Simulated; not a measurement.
# CsN3F6: one candidate of a structure search, part 3 of 3

The task: take a trial cell of CsN3F6 to zero force and stress.

DFT PBE, scalar-relativistic, plane waves, PAW. The steps go on from the part before.

## 5. Full relaxation

The end of the coarse run is made exact in the group found at a tolerance of 0.06 Å and reduced to its primitive cell.

Input file input.yaml:

```yaml
crystal:
  lattice:
    - [0.0, 4.5880112551, 4.5880112551]
    - [4.5880112551, 0.0, 4.5880112551]
    - [4.5880112551, 4.5880112551, 0.0]
  atoms:
    - { symbol: Cs, position: [0.0, 0.0, 0.0] }
    - { symbol: "N", position: [0.75, 0.75, 0.75], spin: 3.1 }
    - { symbol: "N", position: [0.25, 0.25, 0.25], spin: 3.1 }
    - { symbol: "N", position: [0.5, 0.5, 0.5] }
    - { symbol: F, position: [0.6724520859, 0.3275479141, 0.3275479141] }
    - { symbol: F, position: [0.3275479141, 0.3275479141, 0.6724520859] }
    - { symbol: F, position: [0.3275479141, 0.6724520859, 0.6724520859] }
    - { symbol: F, position: [0.3275479141, 0.6724520859, 0.3275479141] }
    - { symbol: F, position: [0.6724520859, 0.3275479141, 0.6724520859] }
    - { symbol: F, position: [0.6724520859, 0.6724520859, 0.3275479141] }
basis:
  ecutwfc: 420
kpoints:
  mp_grid: { grid: [6, 6, 6] }
hamiltonian:
  xc: pbe
scf:
  occupations: { method: gaussian, width: 0.02 }
output:
  forces: true
  stress: true
  eigenvalues: true
  populations: true
magnetization:
  spin_polarized: true
relax:
  adjacent_minimum: "off"
  f_tol: 0.01
  max_steps: 80
  cell: { stress_tol: 0.05 }
```

On the command line:

```console
$ dft run input.yaml --threads 1 --pin off --max-ram 2048MiB --backend cpu --events-out ev --progress --plain --runs-dir out
```

Log:

```text
Warning: RAYON_NUM_THREADS=1 ignored (pool sized by the plan → 1); use --threads N
Engine: dft, aarch64-unknown-linux-gnu
Pseudopotentials: kind: paw
Pseudopotential: Cs, paw, valence charge 9, recommended cutoff 420 eV (normal), Cs.paw
Pseudopotential: N, paw, valence charge 5, recommended cutoff 420 eV (normal), N.paw
Pseudopotential: F, paw, valence charge 7, recommended cutoff 420 eV (normal), F.paw
Functional definition: PBE
  parameter kappa = 0.804
  parameter beta = 0.06672455060314922
  exchange = pbe_x(kappa = kappa, mu = beta*pi^2/3)
  correlation = pbe_c(beta = beta)
Crystal: 10 atoms, lattice volume = 193.154 Å³
Basis set: ecut = 420 eV, 3767 PW (Γ), exchange–correlation on 90×90×90 points (8 copies of the dense FFT grid, shifted against one another)
Bands: 47, of which v1, the nominal top of the filled ones, is band 33 counted from 1 (32 counted from 0)
Symmetry: 48 space group operations
Space group: Fm-3m (ITA 225), of the structure as read, at distance tolerance 5.8e-5 Å
Magnetic group: BNS 225.116 (UNI 1618), of the structure as read, at distance tolerance 5.8e-5 Å
k-points: 16 of 216
Non-local potential: Cs, projectors of the file, l = 0: 3, l = 1: 2, l = 2: 2, l = 3: 2
Non-local potential: N, projectors of the file, l = 0: 2, l = 1: 2, l = 2: 1
Non-local potential: F, projectors of the file, l = 0: 2, l = 1: 2, l = 2: 1
PAW form: soft (Blöchl's): semilocal exchange-correlation on the pseudo side does not see the compensation charge
PAW one-centre angular grid: Cs, 194 points (default); XC on 64 Gauss nodes
PAW one-centre angular grid: N, 110 points (default); XC on 64 Gauss nodes
PAW one-centre angular grid: F, 110 points (default); XC on 64 Gauss nodes
Initial density: superposition of atomic densities (chi_scale 0.1, normalization cell, long waves kept (reshape's long-wave potential 0.03 eV rms))
Starting moments: Σ|m| = 6.2 μB on 2 of 10 sites
Initial wavefunctions: pseudopotential atomic-orbital guess
Functional: x = pbe(κ = 0.804, μ = 0.2195149727645171), c = pbe(β = 0.06672455060314922)
SCF iter   1: F=—  HF=-11661.327824 eV  |F-HF|=—  |Δ(HF+E_count)|=         —  Δρ=4.86e-2 (↑4.86e-2 ↓4.85e-2)  dr2=3.21e1  dr2_m=3.33e-2  M=6.000 μB ∫|m|=6.006 μB  β_m=0.30  ethr=3.10e-3  ⟨swp⟩=10.2  Hψ=7895  notcnv=0  defer=1
preconditioner: auto → Resta (q_TF=auto, 2.281 Å⁻¹)  ε∞=3.7  [insulator: Δε(μ)=1.529 eV  Ē_g=12.992 eV  σ=0.020 eV  W_gap=1.00  n_scr=50 (ndim 8)  ℏωp=21.4 eV  f_vac=0.150  D(μ)=0.00/eV (n_scr^D=0)  ε∞_Penn≈3.7]
spin=Collinear: Resta preconditioning applied to the charge; magnetization (m = ρ↑ − ρ↓) channel mixes plain (no charge-response kernel on spin).
SCF iter   2: F=—  HF=-11654.654589 eV  |F-HF|=—  |Δ(HF+E_count)|=    6.67e0  Δρ=2.93e-2 (↑2.92e-2 ↓2.93e-2)  dr2=8.53e0  dr2_m=9.62e-3  M=6.000 μB ∫|m|=6.004 μB  β_m=0.30  ethr=3.10e-3  ⟨swp⟩=3.8  Hψ=3026  notcnv=0  defer=216
SCF iter   3: F=—  HF=-11652.158738 eV  |F-HF|=—  |Δ(HF+E_count)|=    2.50e0  Δρ=1.80e-2 (↑1.80e-2 ↓1.80e-2)  dr2=1.76e0  dr2_m=4.88e-3  M=6.000 μB ∫|m|=6.002 μB  β_m=0.30  ethr=3.10e-3  ⟨swp⟩=3.8  Hψ=3176  notcnv=0  defer=245
SCF iter   4: F=—  HF=-11651.438469 eV  |F-HF|=—  |Δ(HF+E_count)|=   7.20e-1  Δρ=7.66e-3 (↑7.66e-3 ↓7.53e-3)  dr2=4.01e-1  dr2_m=3.67e-3  M=6.000 μB ∫|m|=6.002 μB  β_m=0.30  ethr=2.67e-3  ⟨swp⟩=2.9  Hψ=2648  notcnv=0  defer=242
SCF iter   5: F=—  HF=-11651.413474 eV  |F-HF|=—  |Δ(HF+E_count)|=   2.50e-2  Δρ=7.20e-3 (↑7.20e-3 ↓7.13e-3)  dr2=4.26e-1  dr2_m=1.77e-3  M=6.000 μB ∫|m|=6.002 μB  β_m=0.30  ethr=6.08e-4  ⟨swp⟩=3.5  Hψ=3292  notcnv=0  defer=224
SCF iter   6: F=—  HF=-11651.327767 eV  |F-HF|=—  |Δ(HF+E_count)|=   8.57e-2  Δρ=2.72e-3 (↑2.72e-3 ↓2.69e-3)  dr2=2.86e-2  dr2_m=6.54e-4  M=6.000 μB ∫|m|=6.002 μB  β_m=0.30  ethr=6.08e-4  ⟨swp⟩=3.0  Hψ=2416  notcnv=0  defer=224
Mixer restart at iter 6: flushing history
spin-set hold released at iteration 6 (site moments contracting): the magnetisation degrees of freedom join the quasi-Newton model from the next iteration; the mixer history was flushed
SCF iter   7: F=—  HF=-11651.327158 eV  |F-HF|=—  |Δ(HF+E_count)|=   6.10e-4  Δρ=1.75e-3 (↑1.75e-3 ↓1.73e-3)  dr2=1.48e-2  dr2_m=3.36e-4  M=6.000 μB ∫|m|=6.002 μB  β_m=0.60  ethr=4.34e-5  ⟨swp⟩=2.0  Hψ=2044  notcnv=0  defer=224
SCF iter   8: F=—  HF=-11651.328572 eV  |F-HF|=—  |Δ(HF+E_count)|=   1.41e-3  Δρ=9.70e-4 (↑9.70e-4 ↓9.59e-4)  dr2=6.82e-3  dr2_m=7.69e-6  M=6.000 μB ∫|m|=6.003 μB  β_m=0.54  ethr=2.24e-5  ⟨swp⟩=2.9  Hψ=2417  notcnv=0  defer=224
SCF iter   9: F=—  HF=-11651.327678 eV  |F-HF|=—  |Δ(HF+E_count)|=   8.94e-4  Δρ=1.94e-4 (↑1.94e-4 ↓1.91e-4)  dr2=5.67e-4  dr2_m=1.47e-6  M=6.000 μB ∫|m|=6.003 μB  β_m=0.75  ethr=1.03e-5  ⟨swp⟩=2.0  Hψ=1504  notcnv=0  defer=224
SCF iter  10: F=—  HF=-11651.327743 eV  |F-HF|=—  |Δ(HF+E_count)|=   6.52e-5  Δρ=8.55e-5 (↑8.48e-5 ↓8.55e-5)  dr2=4.83e-5  dr2_m=4.59e-7  M=6.000 μB ∫|m|=6.003 μB  β_m=0.76  ethr=8.60e-7  ⟨swp⟩=2.8  Hψ=2253  notcnv=0  defer=224
SCF iter  11: F=—  HF=-11651.327863 eV  |F-HF|=—  |Δ(HF+E_count)|=   1.20e-4  Δρ=1.61e-5 (↑1.61e-5 ↓1.19e-5)  dr2=1.04e-6  dr2_m=5.99e-8  M=6.000 μB ∫|m|=6.003 μB  β_m=0.86  ethr=7.32e-8  ⟨swp⟩=2.0  Hψ=2126  notcnv=0  defer=224
SCF iter  12: F=-11651.327864 eV  HF=-11651.327864 eV  |F-HF|=8.61e-8  |Δ(HF+E_count)|=   9.89e-7  Δρ=3.30e-6 (↑3.30e-6 ↓2.93e-6)  dr2=8.07e-8  dr2_m=1.23e-9  M=6.000 μB ∫|m|=6.003 μB  ethr=1.52e-10  ⟨swp⟩=12.2  Hψ=8932  notcnv=0
SCF 1 converged in 12 iterations: F = -11651.327864 eV  dr2 = 8.07e-8
relax step   1: F+E_penalty+E_count = -11651.32786437 eV  Δ(F+E_penalty+E_count) = +0.000e0 eV  max|allowed force component| = 1.792e-3 eV/Å  Δτ_max = 0.0000 Å  P = +0.354 GPa  Ω = 193.154 Å³  (12 SCF iters, dr2 threshold 1.00e-7 eV, accepted)
[... from here on, the SCF cycles and remarks between the steps are left out ...]
relax step   2: F+E_penalty+E_count = -11651.32112879 eV  Δ(F+E_penalty+E_count) = +6.736e-3 eV  max|allowed force component| = 9.205e-3 eV/Å  Δτ_max = 0.0086 Å  P = +0.079 GPa  Ω = 196.444 Å³  energy of the carried Pulay correction = -1.088e-2 eV  (7 SCF iters, dr2 threshold 3.13e-7 eV, accepted)
relax step   3: F+E_penalty+E_count = -11651.31914394 eV  Δ(F+E_penalty+E_count) = +1.985e-3 eV  max|allowed force component| = 4.739e-3 eV/Å  Δτ_max = 0.0014 Å  P = +0.012 GPa  Ω = 197.088 Å³  energy of the carried Pulay correction = -1.298e-2 eV  (7 SCF iters, dr2 threshold 1.55e-8 eV, accepted)
relax step   4: F+E_penalty+E_count = -11651.33358622 eV  Δ(F+E_penalty+E_count) = -1.444e-2 eV  max|allowed force component| = 5.485e-3 eV/Å  Δτ_max = 0.0000 Å  P = +0.153 GPa  Ω = 197.088 Å³  stress off target by 1.53e-1 GPa  SCF on the basis re-selected at this cell (its energy is not comparable with the rows above)  (9 SCF iters)
relax step   5: F+E_penalty+E_count = -11651.32907604 eV  Δ(F+E_penalty+E_count) = +4.510e-3 eV  max|allowed force component| = 1.268e-3 eV/Å  Δτ_max = 0.0037 Å  P = +0.036 GPa  Ω = 198.701 Å³  energy of the carried Pulay correction = -5.411e-3 eV  (7 SCF iters, dr2 threshold 5.87e-8 eV, accepted)
relax step   6: F+E_penalty+E_count = -11651.33485216 eV  Δ(F+E_penalty+E_count) = -5.776e-3 eV  max|allowed force component| = 8.615e-4 eV/Å  Δτ_max = 0.0000 Å  P = +0.061 GPa  Ω = 198.701 Å³  stress off target by 6.14e-2 GPa  SCF on the basis re-selected at this cell (its energy is not comparable with the rows above)  (10 SCF iters)
relax step   7: F+E_penalty+E_count = -11651.33170671 eV  Δ(F+E_penalty+E_count) = +3.145e-3 eV  max|allowed force component| = 5.860e-4 eV/Å  Δτ_max = 0.0025 Å  P = +0.009 GPa  Ω = 199.720 Å³  energy of the carried Pulay correction = -3.379e-3 eV  (7 SCF iters, dr2 threshold 9.43e-9 eV, accepted)
relax step   8: F+E_penalty+E_count = -11651.33490332 eV  Δ(F+E_penalty+E_count) = -3.197e-3 eV  max|allowed force component| = 3.957e-4 eV/Å  Δτ_max = 0.0000 Å  P = +0.016 GPa  Ω = 199.720 Å³  stress off target by 1.63e-2 GPa  SCF on the basis re-selected at this cell (its energy is not comparable with the rows above)  (5 SCF iters)
basis re-selected at this cell: Δ(F+E_penalty+E_count) = -3.197e-3 eV, ΔP = +0.008 GPa vs the last step (what re-selecting the basis moved, of the pressure what is left beyond the Pulay correction that the steps carried, after the strain that the cell walked since its last selection, with what the two solves' SCF thresholds leave and, on support functions, any second-order correction that the steps lacked; it is no measure of the basis error at this ecutwfc). This SCF's stress stands 1.63e-2 GPa from its target on what of the cell is left free (relax.cell.stress_tol is 5.00e-2 GPa) and its largest allowed force component is 3.96e-4 eV/Å (relax.f_tol is 1.00e-2 eV/Å): within both
SCF converged after 5 iterations
Magnetization: 6.0000 μB (36.0000 up, 30.0000 down)
Absolute magnetization: 6.0027 μB (∫|ρ↑−ρ↓|, with the PAW one-centre terms)
Spin contamination: 0.0055 ħ² per cell (⟨S²⟩ above its minimum at these occupations)
Per-site moments (μB) at R_I (Å): [(0.008383232996853554, 1.2604381739047508), (2.8263860423989495, 1.3868627860848182), (2.826386042398948, 1.3868627860848188), (2.337697262381002e-6, 0.6533231636177766), (0.009544586599190635, 0.6533231636177766), (0.009544586599190618, 0.6533231636177766), (0.009544586599190625, 0.6533231636177774), (0.009544586599190611, 0.6533231636177766), (0.009544586599190634, 0.6533231636177774), (0.009544586599190535, 0.6533231636177774)]
Free energy (F): -11651.334903 eV
Harris-Foulkes:  -11651.334903 eV  (|F-HF|=2.18e-11)
Internal energy: -11651.334903 eV  (E = F + TS)
E sigma→0 (E₀):  -11651.334903 eV
Fermi energy:    -0.666032 eV
--- Per-component energies (eV) ---
  E_band       = -578.360372
  E_kinetic    = 1727.430357
  E_local      = -6788.341957  (includes V_loc(G=0)·N_el)
  E_nonlocal   = 613.190204
  E_hartree    = 2641.952421
  E_xc         = -818.647702
  E_vxc        = -949.302110  (∫ρ·V_xc dr)
  E_paw        = -6643.423169  (= ΣΔE_a)
  E_vpaw       = -465.254435  (= ΣTr[D̂ρ^β])
  E_aug_tail   = 0.012544  (compensation charges beyond the density's cutoff)
  E_ewald      = -2383.507602
  E_smearing   = -0.000000  (= −TS)
  E_closure    = -0.000000  (closes the sum)
  Σ components = -11651.334903   (vs F -11651.334903, Δ=0.00e0)
--- Forces (eV/Å), atoms counted from 1 ---
  atom   1  Cs     0.00000000    -0.00000000    -0.00000000
  atom   2  N     -0.00000000    -0.00000000    -0.00000000
  atom   3  N      0.00000000     0.00000000     0.00000000
  atom   4  N      0.00000000    -0.00000000     0.00000000
  atom   5  F      0.00039574    -0.00000000    -0.00000000
  atom   6  F     -0.00000000     0.00000000     0.00039574
  atom   7  F     -0.00039574     0.00000000     0.00000000
  atom   8  F     -0.00000000     0.00039574    -0.00000000
  atom   9  F      0.00000000    -0.00039574     0.00000000
  atom  10  F      0.00000000    -0.00000000    -0.00039574
  max |Σ_I F_I| component: 3.25e-19 eV/Å
--- Stress (GPa, compression-positive) ---
        0.016311      -0.000000       0.000000
       -0.000000       0.016311       0.000000
       -0.000000      -0.000000       0.016311
  P = ⅓ Tr σ = 0.0163 GPa (0.163 kbar)
--- Band table (eV; the first three rows and the last of 32) ---
  k-point 0 ↑: bands = ["-25.8602", "-22.9975", "-22.9975", "-22.9975", "-21.9239", "-21.9239", "-19.6929", "-14.6939", "-13.3017", "-13.2918", "-8.6946", "-8.6946", "-8.6946", "-6.3120", "-6.3120", "-6.3120", "-4.6158", "-4.6158", "-4.6158", "-3.7873", "-3.7873", "-3.0297", "-3.0297", "-3.0297", "-2.7870", "-2.7870", "-2.7870", "-1.8565", "-1.8565", "-1.8565", "-1.6868", "-1.6868", "-1.6868", "-1.5699", "-1.5699", "-1.5699", "0.2419", "3.8051", "3.8051", "3.8051", "6.2246", "7.6832", "7.6832", "7.6832", "8.5114", "8.5114", "11.3801"]
[... 3 lines left out ...]
--- Relaxed structure (5 steps of the walk, 5 accepted, 3 SCFs on fresh bases) ---
  F+E_penalty+E_count = -11651.33490332 eV   max|allowed force component| = 3.957e-4 eV/Å   (the final SCF, on the basis selected at the relaxed cell)
  cell:  # Å, volume = 199.7200 Å³
    - [1.0827665569903128e-34, 4.639421424297038, 4.639421424297038]
    - [4.639421424297038, 3.534914347821315e-34, 4.639421424297038]
    - [4.639421424297038, 4.639421424297038, 3.82152902467169e-35]
  atoms:
    - { symbol: Cs, position: [-1.2051912631054668e-19, -2.126808111362623e-20, 6.853048358834974e-20] }
    - { symbol: N, position: [0.7500000000000001, 0.7500000000000001, 0.7500000000000001] }
    - { symbol: N, position: [0.25, 0.25, 0.25] }
    - { symbol: N, position: [0.5, 0.5, 0.5] }
    - { symbol: F, position: [0.6706908669352523, 0.3293091330647477, 0.32930913306474774] }
    - { symbol: F, position: [0.3293091330647477, 0.3293091330647477, 0.6706908669352523] }
    - { symbol: F, position: [0.3293091330647475, 0.6706908669352525, 0.6706908669352525] }
    - { symbol: F, position: [0.3293091330647477, 0.6706908669352523, 0.32930913306474774] }
    - { symbol: F, position: [0.6706908669352525, 0.3293091330647475, 0.6706908669352525] }
    - { symbol: F, position: [0.6706908669352525, 0.6706908669352525, 0.3293091330647475] }
--- Löwdin populations: 10 sites ---
  site symbol       q [e]    m [muB]
     0     Cs      8.1462     0.0048
     1      N      4.9812     2.9753
     2      N      4.9812     2.9753
     3      N      4.0954    -0.0003
     4      F      7.2668     0.0073
     5      F      7.2668     0.0073
     6      F      7.2668     0.0073
     7      F      7.2668     0.0073
     8      F      7.2668     0.0073
     9      F      7.2668     0.0073
  spilling = 0.002961 (of n_electrons = 66.000000)
```

Wall time 2.4 min (1 thread of Arm Neoverse V1, shared host); peak memory 0.6 GiB.

Relaxation path:

```
step  E - E(step 1) (eV/cell)  largest force component (eV/Å)  pressure (GPa)  volume (Å³)
   1                   0.0000                          0.0018            0.35       193.15
   2                   0.0067                          0.0092            0.08       196.44
   3                   0.0087                          0.0047            0.01       197.09
   4                  -0.0057                          0.0055            0.15       197.09
   5                  -0.0012                          0.0013            0.04       198.70
   6                  -0.0070                          0.0009            0.06       198.70
   7                  -0.0038                          0.0006            0.01       199.72
   8                  -0.0070                          0.0004            0.02       199.72
```

Step 1 is the start. Steps 4, 6, 8 each repeat the geometry before them on a plane-wave basis chosen anew, so the energy can jump there without any move. The walk judges its steps with a correction for the finite basis (Pulay term) that this column leaves out, so accepted steps can climb here and lower ones be refused.

Lengths and angles in the start's conventional setting:

|  | before | after | change |
| --- | --- | --- | --- |
| a (Å) | 9.176 | 9.279 | +1.1 % |
| b (Å) | 9.176 | 9.279 | +1.1 % |
| c (Å) | 9.176 | 9.279 | +1.1 % |
| volume (Å³/atom) | 19.32 | 19.97 | +3.4 % |
| shortest distance (Å) | 1.582 | 1.584 | +0.1 % |
| space group (0.01 Å) | Fm-3m | Fm-3m | same |

Forces and stress were held to the start's 48 operations: a distortion of lower symmetry was not tested.

Per atom:

```tsv
atom	moment in the atom's sphere (μB)	Löwdin electrons
Cs1	0.01	8.15
N2	2.83	4.98
N3	2.83	4.98
N4	0.00	4.10
F5	0.01	7.27
F6	0.01	7.27
F7	0.01	7.27
F8	0.01	7.27
F9	0.01	7.27
F10	0.01	7.27
```

The Löwdin counts miss 0.20 of the 66 electrons, which the atomic orbitals do not span, so they are no charges.

## 6. Summary of results

The summary covers parts 1 to 3. Changes of volume or cell count from the first structure of part 1.

| quantity | value |
| --- | --- |
| symmetry at the end (tolerance 0.02 Å) | space group Fm-3m (No. 225) |
| conventional cell | a = 9.279 Å, b = 9.279 Å, c = 9.279 Å, α = 90.00°, β = 90.00°, γ = 90.00° |
| volume | 19.97 Å³/atom |
| energy over the elements (uncorrected; H, N, O, F and Cl as molecules) | +0.50 eV/atom |
| gap on the mesh | 1.81 eV |
| total moment | 6.00 μB/cell |

In words: The space group Fm-3m (No. 225) is kept, and the volume per atom grows by 14.0 % from the first guess. With a positive formation energy it can't be a ground state. No finished test with a distortion of lower symmetry is shown, so the end may be a saddle point. Other magnetic orders were not searched.
